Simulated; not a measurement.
# CH₂O with SiH₃F: superposition error and deformation, part 2 of 3

Gaussian basis.

### Step 13. CCSD(T)/def2-TZVPPD

The inputs:

a/in.yaml

```yaml
crystal:
  periodic: [false, false, false]
  atoms:
    - {symbol: C, position_ang: [-0.104417, -0.256125, -2.034492]}
    - {symbol: O, position_ang: [0.215990, 0.684328, -1.364403]}
    - {symbol: H, position_ang: [-0.096719, -0.205901, -3.140709]}
    - {symbol: H, position_ang: [-0.420722, -1.212157, -1.579651]}
basis:
  gaussian: {orbitals: "def2-TZVPPD.json"}
correlation: {method: ccsd_t}
```

b/in.yaml

```yaml
crystal:
  periodic: [false, false, false]
  atoms:
    - {symbol: Si, position_ang: [0.096784, 0.243124, 1.622901]}
    - {symbol: F, position_ang: [-0.384214, -1.114993, 0.910479]}
    - {symbol: H, position_ang: [0.026382, -0.014000, 3.084588]}
    - {symbol: H, position_ang: [-0.826726, 1.341011, 1.265531]}
    - {symbol: H, position_ang: [1.493642, 0.534613, 1.235857]}
basis:
  gaussian: {orbitals: "def2-TZVPPD.json"}
correlation: {method: ccsd_t}
```

Each run has its own folder and the same command.

Run with:

```sh
dft run in.yaml --threads 4 --pin off --events-out ev --progress --plain --max-ram 9574MiB
```

Log of a, cut to the lines that bear on the results:

```text
Functional definition: HF
  name "HF"
  cite "Fock, Z. Phys. 61, 126 (1930) doi:10.1007/BF01340294"
  parent pbe
[...]
655 factors; integrals over basis functions are off by at most 8.9e-4 eV
[...]
mean field -3099.87188956 eV, -113.9181907726 hartree, gradient 1.3e-6 eV, S^2 0.000000; 0 other end points of the search recorded, 0 dependent functions left out
2 core orbitals not correlated: weight in the atoms' cores, before any rotation towards them, 1.000 or more for the frozen orbitals, at most 0.000 for the correlated occupied ones
reference -3099.87188956 eV, -113.9181907726 hartree; 6, 6 occupied and 103, 103 virtual orbitals, 655 factors
second order -10.74752157 eV of doubles, -0.00000000 eV of singles
cycle   1  -10.64656634 eV  change    1.0e-1 eV  update   8.2e-2
[...]
cycle  10  -11.02846500 eV  change    3.4e-6 eV  update   4.8e-6
perturbative correction -0.45100010 eV, -0.0165739481 hartree
Total energy: -3111.35135466 eV, -114.3400533341 hartree
```

Log of b, cut to the lines that bear on the results:

```text
[... 4 set-up lines as earlier in the session ...]
[...]
796 factors; integrals over basis functions are off by at most 1.4e-3 eV
[...]
mean field -10618.75657888 eV, -390.2321066220 hartree, gradient 1.9e-6 eV, S^2 0.000000; 0 other end points of the search recorded, 0 dependent functions left out
6 core orbitals not correlated: weight in the atoms' cores, before any rotation towards them, 1.000 or more for the frozen orbitals, at most 0.000 for the correlated occupied ones
reference -10618.75657888 eV, -390.2321066220 hartree; 7, 7 occupied and 126, 126 virtual orbitals, 796 factors
second order -10.48441753 eV of doubles, -0.00000000 eV of singles
cycle   1  -10.74444522 eV  change   -2.6e-1 eV  update   7.3e-2
[...]
cycle   9  -11.07533107 eV  change   -3.5e-6 eV  update   6.7e-6
perturbative correction -0.29410646 eV, -0.0108082130 hartree
Total energy: -10630.12601640 eV, -390.6499257445 hartree
```

They took 1.4 s (a), 3.3 s (b) on 4 threads of Arm Neoverse V2, shared host; peak memory 0.74 GiB.

### Step 14. Relaxing CH₂O alone

relax-a/in.yaml

```yaml
crystal:
  periodic: [false, false, false]
  atoms:
    - {symbol: C, position_ang: [-0.104417, -0.256125, -2.034492]}
    - {symbol: O, position_ang: [0.215990, 0.684328, -1.364403]}
    - {symbol: H, position_ang: [-0.096719, -0.205901, -3.140709]}
    - {symbol: H, position_ang: [-0.420722, -1.212157, -1.579651]}
basis:
  gaussian: {orbitals: def2-TZVP}
hamiltonian: {xc: pbe0, dispersion: d4}
relax: {f_tol: 0.005, max_steps: 200}
```

Run with:

```sh
dft run in.yaml --threads 4 --pin off --events-out ev --progress --plain --max-ram 9574MiB
```

The program printed, cut to the lines that bear on the results:

```text
[... 5 set-up lines as earlier in the session ...]
[...]
419 factors; their error is unknown
[...]
mean field -3113.48997224 eV, -114.4186460806 hartree, gradient 2.3e-5 eV, S^2 0.000000; 0 other end points of the search recorded, 0 dependent functions left out
[...]
Total energy: -3113.51073674 eV, -114.4194091620 hartree
Atom 0 at    -0.102770    -0.251277    -2.032543 Å, force     0.000184     0.000289     0.000487 eV/Å
Atom 1 at     0.216483     0.685826    -1.362564 Å, force    -0.000503    -0.001396    -0.001006 eV/Å
Atom 2 at    -0.098307    -0.210631    -3.140570 Å, force    -0.000114    -0.000293     0.001455 eV/Å
Atom 3 at    -0.421275    -1.213773    -1.583578 Å, force     0.000433     0.001399    -0.000936 eV/Å
Dipole moment:    -0.128529    -0.377273    -0.269733 e Å
```

Wall time 1.6 s (4 threads of Arm Neoverse V2, shared host).

The steps of the relaxation: (the energy doesn't fall at every step)

```
step  energy from step 1 (eV)  largest force component (eV/Å)
   1                   0.0000                          0.3392
   2                  -0.0009                          0.1472
   3                   0.0165                          0.6425
   4                  -0.0011                          0.0112
   5                  -0.0011                          0.0015
```

Distances of close pairs at the start and the end, largest changes first:

```csv
bond,before (Å),after (Å),change (Å)
C1–H4,1.105,1.109,+0.004
C1–O2,1.198,1.195,-0.003
C1–H3,1.107,1.109,+0.001
```

### Step 15. Relaxing SiH₃F alone

relax-b/in.yaml

```yaml
crystal:
  periodic: [false, false, false]
  atoms:
    - {symbol: Si, position_ang: [0.096784, 0.243124, 1.622901]}
    - {symbol: F, position_ang: [-0.384214, -1.114993, 0.910479]}
    - {symbol: H, position_ang: [0.026382, -0.014000, 3.084588]}
    - {symbol: H, position_ang: [-0.826726, 1.341011, 1.265531]}
    - {symbol: H, position_ang: [1.493642, 0.534613, 1.235857]}
basis:
  gaussian: {orbitals: def2-TZVP}
hamiltonian: {xc: pbe0, dispersion: d4}
relax: {f_tol: 0.005, max_steps: 200}
```

Run with:

```sh
dft run in.yaml --threads 4 --pin off --events-out ev --progress --plain --max-ram 9574MiB
```

The program printed, cut to the lines that bear on the results:

```text
[... 5 set-up lines as earlier in the session ...]
[...]
556 factors; their error is unknown
[...]
mean field -10640.14011785 eV, -391.0179371850 hartree, gradient 4.4e-5 eV, S^2 0.000000; 0 other end points of the search recorded, 0 dependent functions left out
[...]
Atom 1 at    -0.379435    -1.100556     0.893424 Å, force     0.000119     0.000353    -0.000298 eV/Å
Atom 2 at     0.028624    -0.007951     3.103578 Å, force     0.000214     0.000553     0.001684 eV/Å
Atom 3 at    -0.818704     1.333098     1.254539 Å, force    -0.000901     0.001232    -0.000065 eV/Å
Atom 4 at     1.482257     0.533517     1.224992 Å, force     0.001465     0.000408    -0.000093 eV/Å
Dipole moment:     0.078093     0.220154     0.123824 e Å
```

Wall time 1.9 s (4 threads of Arm Neoverse V2, shared host).

Step by step:

| step | energy from step 1 (eV) | largest force component (eV/Å) |
| --- | --- | --- |
| 1 | 0.0000 | 0.4143 |
| 2 | -0.0082 | 0.1391 |
| 3 | -0.0094 | 0.0531 |
| 4 | -0.0096 | 0.0025 |

Close pairs (by a distance rule), those that changed most:

```
  bond  before (Å)  after (Å)  change (Å)
Si1–F2       1.607      1.600      -0.007
Si1–H3       1.486      1.482      -0.004
Si1–H4       1.478      1.482      +0.003
Si1–H5       1.479      1.482      +0.003
```

### Step 16. PBE-D4/def2-TZVPPD

free-a/in.yaml

```yaml
crystal:
  periodic: [false, false, false]
  atoms:
    - {symbol: C, position_ang: [-0.102770, -0.251277, -2.032543]}
    - {symbol: O, position_ang: [0.216483, 0.685826, -1.362564]}
    - {symbol: H, position_ang: [-0.098307, -0.210631, -3.140570]}
    - {symbol: H, position_ang: [-0.421275, -1.213773, -1.583578]}
basis:
  gaussian: {orbitals: "def2-TZVPPD.json"}
hamiltonian: {xc: pbe, dispersion: d4}
```

free-b/in.yaml

```yaml
crystal:
  periodic: [false, false, false]
  atoms:
    - {symbol: Si, position_ang: [0.093126, 0.231647, 1.642823]}
    - {symbol: F, position_ang: [-0.379435, -1.100556, 0.893424]}
    - {symbol: H, position_ang: [0.028624, -0.007951, 3.103578]}
    - {symbol: H, position_ang: [-0.818704, 1.333098, 1.254539]}
    - {symbol: H, position_ang: [1.482257, 0.533517, 1.224992]}
basis:
  gaussian: {orbitals: "def2-TZVPPD.json"}
hamiltonian: {xc: pbe, dispersion: d4}
```

One command serves all of them, each in its own folder.

Run with:

```sh
dft run in.yaml --threads 4 --pin off --events-out ev --progress --plain --max-ram 9574MiB
```

Log of free-a, cut to the lines that bear on the results:

```text
[... 4 set-up lines as earlier in the session ...]
[...]
476 factors; their error is unknown
[...]
mean field -3113.54738436 eV, -114.4207559369 hartree, gradient 6.0e-6 eV, S^2 0.000000; 0 other end points of the search recorded, 0 dependent functions left out
reference -3113.54742382 eV, -114.4207573873 hartree; 8, 8 occupied and 103, 103 virtual orbitals, 476 factors
Total energy: -3113.57171335 eV, -114.4216500111 hartree
```

free-b printed, cut to the lines that bear on the results:

```text
[... 4 set-up lines as earlier in the session ...]
[...]
679 factors; their error is unknown
[...]
mean field -10639.30113958 eV, -390.9871053021 hartree, gradient 3.3e-5 eV, S^2 0.000000; 0 other end points of the search recorded, 0 dependent functions left out
reference -10639.30118190 eV, -390.9871068574 hartree; 13, 13 occupied and 126, 126 virtual orbitals, 679 factors
Total energy: -10639.34812448 eV, -390.9888319654 hartree
```

Wall times: 0.3 s (free-a), 0.5 s (free-b) on 4 threads of Arm Neoverse V2, shared host.

### Step 17. r2SCAN-D4/def2-TZVPPD

The same edit goes into each in.yaml of step 16 (free-a, free-b):

```diff
-hamiltonian: {xc: pbe, dispersion: d4}
+hamiltonian: {xc: r2scan, dispersion: d4}
```

Each run has its own folder and the same command.

Run with:

```sh
dft run in.yaml --threads 4 --pin off --events-out ev --progress --plain --max-ram 9574MiB
```

free-a printed, cut to the lines that bear on the results:

```text
[... 5 set-up lines as earlier in the session ...]
[...]
476 factors; their error is unknown
[...]
mean field -3115.35146001 eV, -114.4870544944 hartree, gradient 3.8e-5 eV, S^2 0.000000; 0 other end points of the search recorded, 0 dependent functions left out
reference -3115.35147283 eV, -114.4870549653 hartree; 8, 8 occupied and 103, 103 virtual orbitals, 476 factors
Total energy: -3115.35707131 eV, -114.4872607056 hartree
```

Log of free-b, cut to the lines that bear on the results:

```text
[... 5 set-up lines as earlier in the session ...]
[...]
679 factors; their error is unknown
[...]
mean field -10644.34231398 eV, -391.1723650445 hartree, gradient 2.2e-5 eV, S^2 0.000000; 0 other end points of the search recorded, 0 dependent functions left out
reference -10644.34232774 eV, -391.1723655501 hartree; 13, 13 occupied and 126, 126 virtual orbitals, 679 factors
Total energy: -10644.35284629 eV, -391.1727520996 hartree
```

Times: 0.7 s (free-a), 1.1 s (free-b) on 4 threads of Arm Neoverse V2, shared host.

### Step 18. PBE0-D4/def2-TZVPPD

Each input of step 17 (free-a, free-b) changes in the same lines:

```diff
-hamiltonian: {xc: r2scan, dispersion: d4}
+hamiltonian: {xc: pbe0, dispersion: d4}
+output: {orbitals: {seedname: orbitals}}
```

The same command starts each run, in its folder.

Run with:

```sh
dft run in.yaml --threads 4 --pin off --events-out ev --progress --plain --max-ram 9574MiB
```

Output in free-a, cut to the lines that bear on the results:

```text
[... 5 set-up lines as earlier in the session ...]
[...]
476 factors; their error is unknown
[...]
mean field -3113.53050261 eV, -114.4201355440 hartree, gradient 2.7e-5 eV, S^2 0.000000; 0 other end points of the search recorded, 0 dependent functions left out
reference -3113.53053224 eV, -114.4201366329 hartree; 8, 8 occupied and 103, 103 virtual orbitals, 476 factors
Total energy: -3113.55015430 eV, -114.4208577305 hartree
```

Output in free-b, cut to the lines that bear on the results:

```text
[... 5 set-up lines as earlier in the session ...]
[...]
696 factors; their error is unknown
[...]
mean field -10640.18859135 eV, -391.0197185533 hartree, gradient 1.1e-5 eV, S^2 0.000000; 0 other end points of the search recorded, 0 dependent functions left out
reference -10640.18862325 eV, -391.0197197254 hartree; 13, 13 occupied and 126, 126 virtual orbitals, 696 factors
Total energy: -10640.22706919 eV, -391.0211325878 hartree
```

Wall times: 0.35 s (free-a), 0.6 s (free-b) on 4 threads of Arm Neoverse V2, shared host.

### Step 19. B3LYP-D4/def2-TZVPPD

The same edit goes into each in.yaml of step 18 (free-a, free-b):

```diff
-hamiltonian: {xc: pbe0, dispersion: d4}
-output: {orbitals: {seedname: orbitals}}
+hamiltonian: {xc: {name: B3LYP}, dispersion: d4}
```

Each run has its own folder and the same command.

Run with:

```sh
dft run in.yaml --threads 4 --pin off --events-out ev --progress --plain --max-ram 9574MiB
```

Log of free-a, cut to the lines that bear on the results:

```text
[... 6 set-up lines as earlier in the session ...]
[...]
476 factors; their error is unknown
[...]
mean field -3117.22512490 eV, -114.5559104088 hartree, gradient 5.0e-5 eV, S^2 0.000000; 0 other end points of the search recorded, 0 dependent functions left out
reference -3117.22533581 eV, -114.5559181596 hartree; 8, 8 occupied and 103, 103 virtual orbitals, 476 factors
Total energy: -3117.26442420 eV, -114.5573546315 hartree
```

free-b printed, cut to the lines that bear on the results:

```text
[... 6 set-up lines as earlier in the session ...]
[...]
689 factors; their error is unknown
[...]
mean field -10647.04013594 eV, -391.2715081726 hartree, gradient 9.9e-6 eV, S^2 0.000000; 0 other end points of the search recorded, 0 dependent functions left out
reference -10647.04036527 eV, -391.2715166005 hartree; 13, 13 occupied and 126, 126 virtual orbitals, 689 factors
Total energy: -10647.11672060 eV, -391.2743226072 hartree
```

They took 0.4 s (free-a), 0.75 s (free-b) on 4 threads of Arm Neoverse V2, shared host.

### Step 20. wB97X-V/def2-TZVPPD

The same edit goes into each in.yaml of step 19 (free-a, free-b):

```diff
-hamiltonian: {xc: {name: B3LYP}, dispersion: d4}
+hamiltonian: {xc: {name: wB97X-V}}
```

One command serves all of them, each in its own folder.

Run with:

```sh
dft run in.yaml --threads 4 --pin off --events-out ev --progress --plain --max-ram 9574MiB
```

Output in free-a, cut to the lines that bear on the results:

```text
[... 5 set-up lines as earlier in the session ...]
[...]
      + integral(e_c_pw_opposite_spin*poly(b97_u_opposite, cos0, cos1)) + vv10(b, c)
476 factors; their error is unknown
151 factors; integrals over basis functions are off by at most 2.5e-5 eV
[...]
mean field -3116.02410744 eV, -114.5117738314 hartree, gradient 2.5e-5 eV, S^2 0.000000; 0 other end points of the search recorded, 0 dependent functions left out
reference -3116.02410559 eV, -114.5117737635 hartree; 8, 8 occupied and 103, 103 virtual orbitals, 476 factors
Total energy: -3116.02410559 eV, -114.5117737635 hartree
```

Output in free-b, cut to the lines that bear on the results:

```text
[... 5 set-up lines as earlier in the session ...]
[...]
      + integral(e_c_pw_opposite_spin*poly(b97_u_opposite, cos0, cos1)) + vv10(b, c)
689 factors; their error is unknown
200 factors; integrals over basis functions are off by at most 2.8e-5 eV
[...]
mean field -10644.09544605 eV, -391.1632928153 hartree, gradient 2.1e-5 eV, S^2 0.000000; 0 other end points of the search recorded, 0 dependent functions left out
reference -10644.09544394 eV, -391.1632927378 hartree; 13, 13 occupied and 126, 126 virtual orbitals, 689 factors
Total energy: -10644.09544394 eV, -391.1632927378 hartree
```

They took 0.95 s (free-a), 1.8 s (free-b) on 4 threads of Arm Neoverse V2, shared host.

### Step 21. wB97M-V/def2-TZVPPD

Each input of step 20 (free-a, free-b) changes in the same lines:

```diff
-hamiltonian: {xc: {name: wB97X-V}}
+hamiltonian: {xc: {name: wB97M-V}}
```

One command serves all of them, each in its own folder.

Run with:

```sh
dft run in.yaml --threads 4 --pin off --events-out ev --progress --plain --max-ram 9574MiB
```

Log of free-a, cut to the lines that bear on the results:

```text
[... 5 set-up lines as earlier in the session ...]
  # Of w^i u^j: cxij and so on, Table III.
[...]
  gx(w, u) = 1 - cx + cx01*u + cx10*w
[...]
      + integral(e_c_pw_mod_opposite_spin*gos(b97_w_opposite, b97_u_opposite)) + vv10(b, c)
476 factors; their error is unknown
151 factors; integrals over basis functions are off by at most 2.5e-5 eV
[...]
mean field -3115.96557372 eV, -114.5096227567 hartree, gradient 2.8e-5 eV, S^2 0.000000; 0 other end points of the search recorded, 0 dependent functions left out
reference -3115.96562052 eV, -114.5096244769 hartree; 8, 8 occupied and 103, 103 virtual orbitals, 476 factors
Total energy: -3115.96562052 eV, -114.5096244769 hartree
```

Log of free-b, cut to the lines that bear on the results:

```text
[... 5 set-up lines as earlier in the session ...]
  # Of w^i u^j: cxij and so on, Table III.
[...]
  gx(w, u) = 1 - cx + cx01*u + cx10*w
[...]
      + integral(e_c_pw_mod_opposite_spin*gos(b97_w_opposite, b97_u_opposite)) + vv10(b, c)
684 factors; their error is unknown
200 factors; integrals over basis functions are off by at most 2.8e-5 eV
[...]
mean field -10644.75790966 eV, -391.1876379040 hartree, gradient 3.0e-5 eV, S^2 0.000000; 0 other end points of the search recorded, 0 dependent functions left out
reference -10644.75796214 eV, -391.1876398325 hartree; 13, 13 occupied and 126, 126 virtual orbitals, 684 factors
Total energy: -10644.75796214 eV, -391.1876398325 hartree
```

Times: 1 s (free-a), 1.9 s (free-b) on 4 threads of Arm Neoverse V2, shared host.

### Step 22. B2PLYP/def2-TZVPPD

Each input of step 21 (free-a, free-b) changes in the same lines:

```diff
-hamiltonian: {xc: {name: wB97M-V}}
+hamiltonian: {xc: {name: B2PLYP}}
```

One command serves all of them, each in its own folder.

Run with:

```sh
dft run in.yaml --threads 4 --pin off --events-out ev --progress --plain --max-ram 9574MiB
```

Output in free-a, cut to the lines that bear on the results:

```text
[... 5 set-up lines as earlier in the session ...]
[...]
655 factors; integrals over basis functions are off by at most 9.0e-4 eV
[...]
mean field -3111.34899448 eV, -114.3399665990 hartree, gradient 6.0e-6 eV, S^2 0.000000; 0 other end points of the search recorded, 0 dependent functions left out
2 core orbitals not correlated: weight in the atoms' cores, before any rotation towards them, 1.000 or more for the frozen orbitals, at most 0.000 for the correlated occupied ones
reference -3111.34912300 eV, -114.3399713222 hartree; 6, 6 occupied and 103, 103 virtual orbitals, 655 factors
second order -13.08767423 eV of doubles, -0.00000000 eV of singles
Total energy: -3114.88279505 eV, -114.4698313745 hartree
```

Output in free-b, cut to the lines that bear on the results:

```text
[... 5 set-up lines as earlier in the session ...]
[...]
796 factors; integrals over basis functions are off by at most 1.6e-3 eV
[...]
mean field -10638.20043105 eV, -390.9466550099 hartree, gradient 3.3e-6 eV, S^2 0.000000; 0 other end points of the search recorded, 0 dependent functions left out
6 core orbitals not correlated: weight in the atoms' cores, before any rotation towards them, 1.000 or more for the frozen orbitals, at most 0.000 for the correlated occupied ones
reference -10638.20057696 eV, -390.9466603721 hartree; 7, 7 occupied and 126, 126 virtual orbitals, 796 factors
second order -12.49249773 eV of doubles, -0.00000000 eV of singles
Total energy: -10641.57355135 eV, -391.0706148945 hartree
```

Wall times: 0.6 s (free-a), 1 s (free-b) on 4 threads of Arm Neoverse V2, shared host.

### Step 23. BLYP-D4/def2-TZVPPD

Each input of step 22 (free-a, free-b) changes in the same lines:

```diff
-hamiltonian: {xc: {name: B2PLYP}}
+hamiltonian: {xc: {name: BLYP}, dispersion: d4}
```

Each run has its own folder and the same command.

Run with:

```sh
dft run in.yaml --threads 4 --pin off --events-out ev --progress --plain --max-ram 9574MiB
```

Output in free-a, cut to the lines that bear on the results:

```text
[... 4 set-up lines as earlier in the session ...]
[...]
476 factors; their error is unknown
[...]
mean field -3116.51118926 eV, -114.5296737582 hartree, gradient 1.4e-5 eV, S^2 0.000000; 0 other end points of the search recorded, 0 dependent functions left out
reference -3116.51146560 eV, -114.5296839133 hartree; 8, 8 occupied and 103, 103 virtual orbitals, 476 factors
Total energy: -3116.56938482 eV, -114.5318124054 hartree
```

Log of free-b, cut to the lines that bear on the results:

```text
[... 4 set-up lines as earlier in the session ...]
[...]
679 factors; their error is unknown
[...]
mean field -10645.88322125 eV, -391.2289923422 hartree, gradient 3.0e-5 eV, S^2 0.000000; 0 other end points of the search recorded, 0 dependent functions left out
reference -10645.88352564 eV, -391.2290035282 hartree; 13, 13 occupied and 126, 126 virtual orbitals, 679 factors
Total energy: -10645.99208410 eV, -391.2329929780 hartree
```

Times: 0.35 s (free-a), 0.6 s (free-b) on 4 threads of Arm Neoverse V2, shared host.

### Step 24. revPBE-D4/def2-TZVPPD

The same edit goes into each in.yaml of step 23 (free-a, free-b):

```diff
-hamiltonian: {xc: {name: BLYP}, dispersion: d4}
+hamiltonian: {xc: {name: revPBE}, dispersion: d4}
```

The same command starts each run, in its folder.

Run with:

```sh
dft run in.yaml --threads 4 --pin off --events-out ev --progress --plain --max-ram 9574MiB
```

Output in free-a, cut to the lines that bear on the results:

```text
[... 4 set-up lines as earlier in the session ...]
[...]
476 factors; their error is unknown
[...]
mean field -3116.27564152 eV, -114.5210175384 hartree, gradient 7.6e-6 eV, S^2 0.000000; 0 other end points of the search recorded, 0 dependent functions left out
reference -3116.27569023 eV, -114.5210193283 hartree; 8, 8 occupied and 103, 103 virtual orbitals, 476 factors
Total energy: -3116.37914128 eV, -114.5248210845 hartree
```

Output in free-b, cut to the lines that bear on the results:

```text
[... 4 set-up lines as earlier in the session ...]
[...]
679 factors; their error is unknown
[...]
mean field -10643.57352124 eV, -391.1441124325 hartree, gradient 3.5e-5 eV, S^2 0.000000; 0 other end points of the search recorded, 0 dependent functions left out
reference -10643.57357434 eV, -391.1441143838 hartree; 13, 13 occupied and 126, 126 virtual orbitals, 679 factors
Total energy: -10643.73906791 eV, -391.1501961604 hartree
```

Times: 0.3 s (free-a), 0.55 s (free-b) on 4 threads of Arm Neoverse V2, shared host.

[end of part 2 of 3]
